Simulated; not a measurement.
**C4H4F4: a spread of methods and bases**

Aim: run C4H4F4 under a spread of inputs, and see what each costs and gives.

Computed with an electronic-structure code, Gaussian basis. Level: the settings change from run to run.

## (1) The molecule

The structure was relaxed beforehand with PBE0-D4 in a triple-zeta def2 set.

SMILES `FC1(F)CCC1(F)F`, 12 atoms, charge 0, spin multiplicity 1.

Atoms are counted from 1 here; the program's logs count them from 0.

Bond lengths: F1–C2 1.338 Å, C2–F3 1.349 Å, C2–C4 1.527 Å, C2–C6 1.552 Å, C4–C5 1.551 Å, C4–H9 1.089 Å, C4–H10 1.088 Å, C5–C6 1.527 Å, C5–H11 1.089 Å, C5–H12 1.088 Å, C6–F7 1.338 Å, C6–F8 1.349 Å. Angles: F1–C2–F3 108.1°, F1–C2–C4 118.1°, F1–C2–C6 117.2°, F3–C2–C4 112.6°, F3–C2–C6 111.0°, C4–C2–C6 88.8°, C2–C4–C5 88.9°, C2–C4–H9 110.7°, C2–C4–H10 115.1°, C5–C4–H9 112.7°, C5–C4–H10 117.5°, H9–C4–H10 110.5°, C4–C5–C6 88.9°, C4–C5–H11 112.7°, C4–C5–H12 117.5°, C6–C5–H11 110.7°, C6–C5–H12 115.1°, H11–C5–H12 110.5° and more.

Geometry (Å):

```tsv
atom	x (Å)	y (Å)	z (Å)
F1	-2.0419	-0.7603	0.3864
C2	-0.8564	-0.1704	0.5786
F3	-0.8684	0.4073	1.7976
C4	0.4056	-0.9946	0.3315
C5	1.0219	0.2255	-0.4013
C6	-0.3767	0.8304	-0.5065
F7	-0.5206	2.1344	-0.2433
F8	-0.9646	0.5749	-1.6935
H9	0.1969	-1.8263	-0.3402
H10	0.9089	-1.3474	1.2290
H11	1.6548	0.8295	0.2478
H12	1.5174	0.0418	-1.3520
```

## (2) PBE0/cc-pVDZ

Set apart from the defaults: charge -1, multiplicity 2, D4 dispersion.

The input, in.yaml:

```yaml
crystal:
  periodic: [false, false, false]
  atoms:
    - {symbol: F, position_ang: [-2.041908, -0.760282, 0.386365]}
    - {symbol: C, position_ang: [-0.856378, -0.170405, 0.578616]}
    - {symbol: F, position_ang: [-0.868434, 0.407314, 1.797607]}
    - {symbol: C, position_ang: [0.405615, -0.994564, 0.331518]}
    - {symbol: C, position_ang: [1.021880, 0.225476, -0.401256]}
    - {symbol: C, position_ang: [-0.376656, 0.830415, -0.506474]}
    - {symbol: F, position_ang: [-0.520597, 2.134424, -0.243345]}
    - {symbol: F, position_ang: [-0.964565, 0.574944, -1.693468]}
    - {symbol: H, position_ang: [0.196853, -1.826343, -0.340174]}
    - {symbol: H, position_ang: [0.908877, -1.347410, 1.229021]}
    - {symbol: H, position_ang: [1.654762, 0.829453, 0.247808]}
    - {symbol: H, position_ang: [1.517449, 0.041776, -1.352018]}
basis:
  gaussian: {orbitals: cc-pVDZ}
total_charge: -1
magnetization: {spin_polarized: true, initial_magnetization: 1}
hamiltonian: {xc: {name: PBE0}, dispersion: d4}
output: {forces: true}
```

Started as:

```bash
dft run in.yaml --threads 4 --pin off --events-out ev --progress --plain --max-ram 11315MiB
```

The log of the run:

```text
Functional definition: PBE0
  name "PBE0"
  cite "Adamo & Barone, J. Chem. Phys. 110, 6158 (1999) doi:10.1063/1.478522"
  cite "Perdew, Burke & Ernzerhof, Phys. Rev. Lett. 77, 3865 (1996) doi:10.1103/PhysRevLett.77.3865"
  parent pbe
  parameter a = 0.25
  parameter kappa = 0.804
  parameter beta = 0.06672455060314922
  exchange = (1 - a)*pbe_x(kappa = kappa, mu = beta*pi^2/3) + a*exact_x
  correlation = pbe_c(beta = beta)
1210 factors; integrals over basis functions are off by at most 9.9e-4 eV
mean field evaluation 1: about -15057.2811 eV, gradient 3.2e1 eV
mean field evaluation 2: about -15053.7723 eV, gradient 4.2e1 eV
mean field evaluation 4: about -15062.1624 eV, gradient 1.9e0 eV
mean field evaluation 8: about -15062.5822 eV, gradient 4.3e-1 eV
mean field evaluation 16: about -15062.5829 eV, gradient 2.6e-3 eV
mean field evaluation 32: about -15062.5829 eV, gradient 1.2e-5 eV
mean field -15062.58291935 eV, -553.5397125005 hartree, gradient 2.6e-6 eV, S^2 0.751969; 5 other end points of the search recorded, 0 dependent functions left out
the calculation of the forces begins
reference -15062.58294092 eV, -553.5397132935 hartree; 33, 32 occupied and 99, 100 virtual orbitals, 1210 factors
Total energy: -15062.81915993 eV, -553.5483941818 hartree
Atom 0 at    -2.041908    -0.760282     0.386365 Å, force    -2.257891    -0.850427     0.435941 eV/Å
Atom 1 at    -0.856378    -0.170405     0.578616 Å, force     4.540841     0.632738    -3.804600 eV/Å
Atom 2 at    -0.868434     0.407314     1.797607 Å, force    -1.140361     0.790663     2.731952 eV/Å
Atom 3 at     0.405615    -0.994564     0.331518 Å, force    -1.606778     2.767488    -1.020448 eV/Å
Atom 4 at     1.021880     0.225476    -0.401256 Å, force    -3.099631    -0.239332     1.271647 eV/Å
Atom 5 at    -0.376656     0.830415    -0.506474 Å, force     2.279671    -4.296331     3.440791 eV/Å
Atom 6 at    -0.520597     2.134424    -0.243345 Å, force    -0.567575     2.368039    -0.285262 eV/Å
Atom 7 at    -0.964565     0.574944    -1.693468 Å, force    -1.509067     0.632528    -2.590548 eV/Å
Atom 8 at     0.196853    -1.826343    -0.340174 Å, force     0.177127    -1.327654    -0.717210 eV/Å
Atom 9 at     0.908877    -1.347410     1.229021 Å, force     0.990242    -0.603459     1.366308 eV/Å
Atom 10 at     1.654762     0.829453     0.247808 Å, force     1.260814     0.555137     0.640415 eV/Å
Atom 11 at     1.517449     0.041776    -1.352018 Å, force     0.932609    -0.429391    -1.468987 eV/Å
Dipole moment:    -0.479555     0.257606     0.025612 e Å
```

Wall time 14 s (4 threads of Arm Neoverse V2, shared host); peak memory 0.55 GiB.

Largest force 5.958 eV/Å, ⟨S²⟩ 0.752.

## (3) revPBE0/6-31G

Options: charge +1, multiplicity 2, finite nuclei, D3(BJ) with three-body dispersion, relativity set to scalar, the search for lower states set to full.

Edit in.yaml of step 2 so:

```diff
@@ -16,6 +16,6 @@
 basis:
-  gaussian: {orbitals: cc-pVDZ}
-total_charge: -1
+  gaussian: {orbitals: 6-31G, nuclear_model: gaussian}
+total_charge: 1
 magnetization: {spin_polarized: true, initial_magnetization: 1}
-hamiltonian: {xc: {name: PBE0}, dispersion: d4}
-output: {forces: true}
+hamiltonian: {xc: {name: revPBE0}, dispersion: d3bjatm, pseudopotentials: {relativity: scalar}}
+scf: {lower_state_search: full}
```

The command is unchanged.

The log of the run:

```text
Functional definition: revPBE0
  name "revPBE0"
  cite "Zhang & Yang, Phys. Rev. Lett. 80, 890 (1998) doi:10.1103/PhysRevLett.80.890"
  cite "Adamo & Barone, J. Chem. Phys. 110, 6158 (1999) doi:10.1063/1.478522"
  cite "Perdew, Burke & Ernzerhof, Phys. Rev. Lett. 77, 3865 (1996) doi:10.1103/PhysRevLett.77.3865"
  parameter a = 0.25
  parameter kappa = 1.245
  parameter beta = 0.06672455060314922
  exchange = (1 - a)*pbe_x(kappa = kappa, mu = beta*pi^2/3) + a*exact_x
  correlation = pbe_c(beta = beta)
936 factors; integrals over basis functions are off by at most 1.6e-4 eV
mean field evaluation 1: about -15061.3637 eV, gradient 4.2e1 eV
mean field evaluation 2: about -15061.6216 eV, gradient 4.2e1 eV
mean field evaluation 4: about -15067.4444 eV, gradient 8.7e0 eV
mean field evaluation 8: about -15067.7783 eV, gradient 5.3e-1 eV
mean field evaluation 16: about -15067.7798 eV, gradient 2.5e-3 eV
mean field evaluation 32: about -15061.3063 eV, gradient 3.9e1 eV
mean field -15067.77980510 eV, -553.7306945295 hartree, gradient 2.3e-5 eV, S^2 0.752284; 4 other end points of the search recorded, 0 dependent functions left out
reference -15067.77982334 eV, -553.7306951998 hartree; 32, 31 occupied and 48, 49 virtual orbitals, 936 factors
Total energy: -15068.32275869 eV, -553.7506477057 hartree
Relativity: scalar
```

It took 4 s on 4 threads of Arm Neoverse V2, shared host; peak memory 0.31 GiB.

⟨S²⟩ 0.752.

## (4) RPA/def2-TZVP

Options: the search for lower states set to light.

Edit in.yaml of step 3 so:

```diff
@@ -16,6 +16,5 @@
 basis:
-  gaussian: {orbitals: 6-31G, nuclear_model: gaussian}
-total_charge: 1
-magnetization: {spin_polarized: true, initial_magnetization: 1}
-hamiltonian: {xc: {name: revPBE0}, dispersion: d3bjatm, pseudopotentials: {relativity: scalar}}
-scf: {lower_state_search: full}
+  gaussian: {orbitals: def2-TZVP}
+hamiltonian: {xc: {name: HF}}
+correlation: {method: rpa}
+scf: {lower_state_search: light}
```

Same command.

The log of the run:

```text
Functional definition: HF
  name "HF"
  cite "Fock, Z. Phys. 61, 126 (1930) doi:10.1007/BF01340294"
  parent pbe
  exchange = exact_x
  correlation = 0
1849 factors; integrals over basis functions are off by at most 9.3e-4 eV
mean field evaluation 1: about -15009.0946 eV, gradient 4.8e1 eV
mean field evaluation 2: about -15009.4183 eV, gradient 4.9e1 eV
mean field evaluation 4: about -15014.2454 eV, gradient 5.2e0 eV
mean field evaluation 8: about -15014.3372 eV, gradient 3.4e-1 eV
mean field -15014.33768455 eV, -551.7667328237 hartree, gradient 8.4e-6 eV, S^2 0.000000; 0 other end points of the search recorded, 0 dependent functions left out
8 core orbitals not correlated: weight in the atoms' cores, before any rotation towards them, 1.000 or more for the frozen orbitals, at most 0.000 for the correlated occupied ones
reference -15014.33768455 eV, -551.7667328237 hartree; 24, 24 occupied and 240, 240 virtual orbitals, 1849 factors
Total energy: -15065.34486457 eV, -553.6412121155 hartree
```

It took 8.5 s on 4 threads of Arm Neoverse V2, shared host; peak memory 0.86 GiB.

## (5) SVWN5/def2-SVP

Options: multiplicity 3, restricted open-shell orbitals, atoms shaken by 0.03 Å.

The input, in.yaml:

```yaml
crystal:
  periodic: [false, false, false]
  atoms:
    - {symbol: F, position_ang: [-2.016574, -0.782596, 0.402157]}
    - {symbol: C, position_ang: [-0.892456, -0.228611, 0.573244]}
    - {symbol: F, position_ang: [-0.859458, 0.429605, 1.810757]}
    - {symbol: C, position_ang: [0.430299, -1.062224, 0.345835]}
    - {symbol: C, position_ang: [1.079251, 0.226277, -0.373501]}
    - {symbol: C, position_ang: [-0.389173, 0.850916, -0.485293]}
    - {symbol: F, position_ang: [-0.507048, 2.109435, -0.260860]}
    - {symbol: F, position_ang: [-0.971301, 0.619638, -1.667564]}
    - {symbol: H, position_ang: [0.158578, -1.866944, -0.372154]}
    - {symbol: H, position_ang: [0.897048, -1.374215, 1.267450]}
    - {symbol: H, position_ang: [1.674035, 0.800999, 0.218102]}
    - {symbol: H, position_ang: [1.471849, 0.068855, -1.319713]}
basis:
  gaussian: {orbitals: def2-SVP}
magnetization: {spin_polarized: false, initial_magnetization: 2}
hamiltonian: {xc: {name: SVWN5}}
```

Same command.

The log of the run:

```text
Functional definition: SVWN5
  name "SVWN5"
  cite "Dirac, Proc. Camb. Phil. Soc. 26, 376 (1930) doi:10.1017/S0305004100016108"
  cite "Slater, Phys. Rev. 81, 385 (1951) doi:10.1103/PhysRev.81.385"
  cite "Vosko, Wilk & Nusair, Can. J. Phys. 58, 1200 (1980) doi:10.1139/p80-159"
  exchange = slater_x
  correlation = vwn5_c
1456 factors; their error is unknown
mean field evaluation 1: about -14937.8301 eV, gradient 7.4e1 eV
mean field evaluation 2: about -14877.4043 eV, gradient 1.5e2 eV
mean field evaluation 4: about -14953.1615 eV, gradient 1.8e1 eV
mean field evaluation 8: about -14954.0097 eV, gradient 7.0e-1 eV
mean field evaluation 16: about -14953.9186 eV, gradient 1.4e-3 eV
mean field evaluation 32: about -14572.0272 eV, gradient 3.3e2 eV
mean field evaluation 64: about -14941.1992 eV, gradient 5.6e1 eV
mean field evaluation 96: about -14951.0726 eV, gradient 5.8e0 eV
mean field -14953.91859261 eV, -549.5463721483 hartree, gradient 3.6e-5 eV, S^2 2.000000; 8 other end points of the search recorded, 0 dependent functions left out
reference -14953.91861839 eV, -549.5463730958 hartree; 33, 31 occupied and 99, 101 virtual orbitals, 1456 factors
Total energy: -14953.91861839 eV, -549.5463730958 hartree
```

Wall time 5.5 s (4 threads of Arm Neoverse V2, shared host); peak memory 0.26 GiB.

## (6) BHLYP/cc-pVTZ-DK

Options: atoms shaken by 0.08 Å, D4 dispersion.

The input, in.yaml:

```yaml
crystal:
  periodic: [false, false, false]
  atoms:
    - {symbol: F, position_ang: [-1.969287, -0.761741, 0.460881]}
    - {symbol: C, position_ang: [-0.887091, -0.028752, 0.575061]}
    - {symbol: F, position_ang: [-0.782788, 0.431587, 1.790755]}
    - {symbol: C, position_ang: [0.355972, -0.992094, 0.369935]}
    - {symbol: C, position_ang: [0.975119, 0.166558, -0.503765]}
    - {symbol: C, position_ang: [-0.339549, 0.845586, -0.405168]}
    - {symbol: F, position_ang: [-0.646536, 2.142281, -0.234941]}
    - {symbol: F, position_ang: [-0.930908, 0.467648, -1.825936]}
    - {symbol: H, position_ang: [0.277408, -1.780821, -0.215693]}
    - {symbol: H, position_ang: [0.852192, -1.375823, 1.243709]}
    - {symbol: H, position_ang: [1.549541, 0.791075, 0.221999]}
    - {symbol: H, position_ang: [1.578324, 0.001498, -1.360311]}
basis:
  gaussian: {orbitals: cc-pVTZ-DK}
hamiltonian: {xc: {name: BHLYP}, dispersion: d4}
output: {forces: true}
```

Same command.

The log of the run:

```text
Functional definition: BHLYP
  name "BHLYP"
  cite "Becke, J. Chem. Phys. 98, 1372 (1993) doi:10.1063/1.464304"
  cite "Becke, Phys. Rev. A 38, 3098 (1988) doi:10.1103/PhysRevA.38.3098"
  cite "Lee, Yang & Parr, Phys. Rev. B 37, 785 (1988) doi:10.1103/PhysRevB.37.785"
  parameter a = 0.5
  exchange = (1 - a)*b88_x + a*exact_x
  correlation = lyp_c
1720 factors; their error is unknown
mean field evaluation 1: about -15082.6026 eV, gradient 5.6e1 eV
mean field evaluation 2: about -15083.0037 eV, gradient 5.7e1 eV
mean field evaluation 4: about -15088.1166 eV, gradient 3.2e0 eV
mean field evaluation 8: about -15088.1358 eV, gradient 4.5e-2 eV
mean field evaluation 16: about -15088.1617 eV, gradient 1.4e-4 eV
mean field -15088.16169750 eV, -554.4797152600 hartree, gradient 1.8e-5 eV, S^2 0.000000; 0 other end points of the search recorded, 0 dependent functions left out
the calculation of the forces begins
reference -15088.16183687 eV, -554.4797203817 hartree; 32, 32 occupied and 264, 264 virtual orbitals, 1720 factors
Total energy: -15088.43315400 eV, -554.4896911024 hartree
Relativity: scalar
Atom 0 at    -1.969287    -0.761741     0.460881 Å, force    -1.774009     1.082010    -0.475015 eV/Å
Atom 1 at    -0.887091    -0.028752     0.575061 Å, force     2.181556    -6.935126     1.947870 eV/Å
Atom 2 at    -0.782788     0.431587     1.790755 Å, force    -0.664984     1.564267     1.395007 eV/Å
Atom 3 at     0.355972    -0.992094     0.369935 Å, force     0.830207     3.782244     0.678847 eV/Å
Atom 4 at     0.975119     0.166558    -0.503765 Å, force     1.495147     1.817428     4.686382 eV/Å
Atom 5 at    -0.339549     0.845586    -0.405168 Å, force    -2.465588     2.093958    -7.670202 eV/Å
Atom 6 at    -0.646536     2.142281    -0.234941 Å, force     1.225112    -1.261378    -0.424354 eV/Å
Atom 7 at    -0.930908     0.467648    -1.825936 Å, force     0.609073     0.990857     3.624526 eV/Å
Atom 8 at     0.277408    -1.780821    -0.215693 Å, force    -1.565342    -3.399118    -2.678408 eV/Å
Atom 9 at     0.852192    -1.375823     1.243709 Å, force     0.225070     0.807338     0.412571 eV/Å
Atom 10 at     1.549541     0.791075     0.221999 Å, force     0.347343    -0.596531    -0.696023 eV/Å
Atom 11 at     1.578324     0.001498    -1.360311 Å, force    -0.443585     0.054052    -0.801201 eV/Å
Dipole moment:     0.610421    -0.223953     0.205171 e Å
```

Wall time 9 s (4 threads of Arm Neoverse V2, shared host); peak memory 1.1 GiB.

Largest force 8.324 eV/Å, dipole 3.27 D.

## (7) revPBE/def2-TZVPD

Options: high accuracy.

The input, in.yaml:

```yaml
crystal:
  periodic: [false, false, false]
  atoms:
    - {symbol: F, position_ang: [-2.041908, -0.760282, 0.386365]}
    - {symbol: C, position_ang: [-0.856378, -0.170405, 0.578616]}
    - {symbol: F, position_ang: [-0.868434, 0.407314, 1.797607]}
    - {symbol: C, position_ang: [0.405615, -0.994564, 0.331518]}
    - {symbol: C, position_ang: [1.021880, 0.225476, -0.401256]}
    - {symbol: C, position_ang: [-0.376656, 0.830415, -0.506474]}
    - {symbol: F, position_ang: [-0.520597, 2.134424, -0.243345]}
    - {symbol: F, position_ang: [-0.964565, 0.574944, -1.693468]}
    - {symbol: H, position_ang: [0.196853, -1.826343, -0.340174]}
    - {symbol: H, position_ang: [0.908877, -1.347410, 1.229021]}
    - {symbol: H, position_ang: [1.654762, 0.829453, 0.247808]}
    - {symbol: H, position_ang: [1.517449, 0.041776, -1.352018]}
basis:
  gaussian: {orbitals: def2-TZVPD}
hamiltonian: {xc: {name: revPBE}}
accuracy: high
output: {forces: true}
```

Launched as before.

The log of the run:

```text
Functional definition: revPBE
  name "revPBE"
  cite "Zhang & Yang, Phys. Rev. Lett. 80, 890 (1998) doi:10.1103/PhysRevLett.80.890"
  cite "Perdew, Burke & Ernzerhof, Phys. Rev. Lett. 77, 3865 (1996) doi:10.1103/PhysRevLett.77.3865"
  parameter kappa = 1.245
  parameter beta = 0.06672455060314922
  exchange = pbe_x(kappa = kappa, mu = beta*pi^2/3)
  correlation = pbe_c(beta = beta)
5596 factors; integrals over basis functions are off by at most 3.9e-9 eV
mean field evaluation 1: about -15071.9125 eV, gradient 6.9e1 eV
mean field evaluation 2: about -15059.1340 eV, gradient 9.7e1 eV
mean field evaluation 4: about -15081.4967 eV, gradient 8.9e0 eV
mean field evaluation 8: about -15081.5963 eV, gradient 5.6e-1 eV
mean field evaluation 16: about -15081.5969 eV, gradient 5.4e-5 eV
mean field -15081.59691823 eV, -554.2384640715 hartree, gradient 9.9e-8 eV, S^2 0.000000; 0 other end points of the search recorded, 0 dependent functions left out
the calculation of the forces begins
reference -15081.59692518 eV, -554.2384643268 hartree; 32, 32 occupied and 312, 312 virtual orbitals, 5596 factors
Total energy: -15081.59692518 eV, -554.2384643268 hartree
Atom 0 at    -2.041908    -0.760282     0.386365 Å, force    -1.058751    -0.547317    -0.164530 eV/Å
Atom 1 at    -0.856378    -0.170405     0.578616 Å, force     0.326544    -0.119577    -0.237136 eV/Å
Atom 2 at    -0.868434     0.407314     1.797607 Å, force    -0.018083     0.482363     1.095783 eV/Å
Atom 3 at     0.405615    -0.994564     0.331518 Å, force     0.212034    -0.325502     0.051029 eV/Å
Atom 4 at     1.021880     0.225476    -0.401256 Å, force     0.382978     0.005898    -0.082687 eV/Å
Atom 5 at    -0.376656     0.830415    -0.506474 Å, force     0.298297    -0.216096     0.203643 eV/Å
Atom 6 at    -0.520597     2.134424    -0.243345 Å, force    -0.112110     1.176179     0.226996 eV/Å
Atom 7 at    -0.964565     0.574944    -1.693468 Å, force    -0.501617    -0.203107    -1.067933 eV/Å
Atom 8 at     0.196853    -1.826343    -0.340174 Å, force    -0.022227    -0.231674    -0.152796 eV/Å
Atom 9 at     0.908877    -1.347410     1.229021 Å, force     0.142928    -0.116088     0.219398 eV/Å
Atom 10 at     1.654762     0.829453     0.247808 Å, force     0.193123     0.139800     0.143668 eV/Å
Atom 11 at     1.517449     0.041776    -1.352018 Å, force     0.156883    -0.044880    -0.235434 eV/Å
Dipole moment:     0.541471    -0.290848    -0.028869 e Å
```

Run time: 47 s. Hardware: 4 threads of Arm Neoverse V2, shared host; peak memory 3.9 GiB.

Largest force 1.203 eV/Å, dipole 2.96 D.

## (8) wPBEh/aug-cc-pVTZ

Options: the search for lower states set to full.

Edit in.yaml of step 7 so:

```diff
@@ -16,5 +16,4 @@
 basis:
-  gaussian: {orbitals: def2-TZVPD}
-hamiltonian: {xc: {name: revPBE}}
-accuracy: high
-output: {forces: true}
+  gaussian: {orbitals: aug-cc-pVTZ}
+hamiltonian: {xc: {name: wPBEh}}
+scf: {lower_state_search: full}
```

Same command.

The log of the run:

```text
Functional definition: wPBEh
  name "wPBEh"
  cite "Heyd, Scuseria & Ernzerhof, J. Chem. Phys. 118, 8207 (2003) doi:10.1063/1.1564060"
  cite "Krukau, Vydrov, Izmaylov & Scuseria, J. Chem. Phys. 125, 224106 (2006) doi:10.1063/1.2404663"
  cite "Heyd & Scuseria, J. Chem. Phys. 120, 7274 (2004) doi:10.1063/1.1668634"
  cite "Ernzerhof & Perdew, J. Chem. Phys. 109, 3313 (1998) doi:10.1063/1.476928"
  cite "Perdew, Burke & Ernzerhof, Phys. Rev. Lett. 77, 3865 (1996) doi:10.1103/PhysRevLett.77.3865"
  parent pbe
  parameter a = 0.25
  parameter omega = 0.11/bohr
  exchange = wpbe_x - a*pbe_x_sr(omega) + a*exact_x_sr(omega)
  correlation = pbe_c
1888 factors; their error is unknown
156 factors; integrals over basis functions are off by at most 6.1e-7 eV
mean field evaluation 1: about -15063.9850 eV, gradient 6.4e1 eV
mean field evaluation 2: about -15060.2987 eV, gradient 7.3e1 eV
mean field evaluation 4: about -15072.1947 eV, gradient 4.5e0 eV
mean field evaluation 8: about -15072.2276 eV, gradient 3.6e-2 eV
mean field evaluation 16: about -15072.2024 eV, gradient 4.0e-5 eV
mean field -15072.20242908 eV, -553.8932229628 hartree, gradient 3.9e-5 eV, S^2 0.000000; 0 other end points of the search recorded, 0 dependent functions left out
reference -15072.20248883 eV, -553.8932251586 hartree; 32, 32 occupied and 428, 428 virtual orbitals, 1888 factors
Total energy: -15072.20248883 eV, -553.8932251586 hartree
```

It took 14 s on 4 threads of Arm Neoverse V2, shared host; peak memory 1.8 GiB.

(Continued in part 2 of 2.)
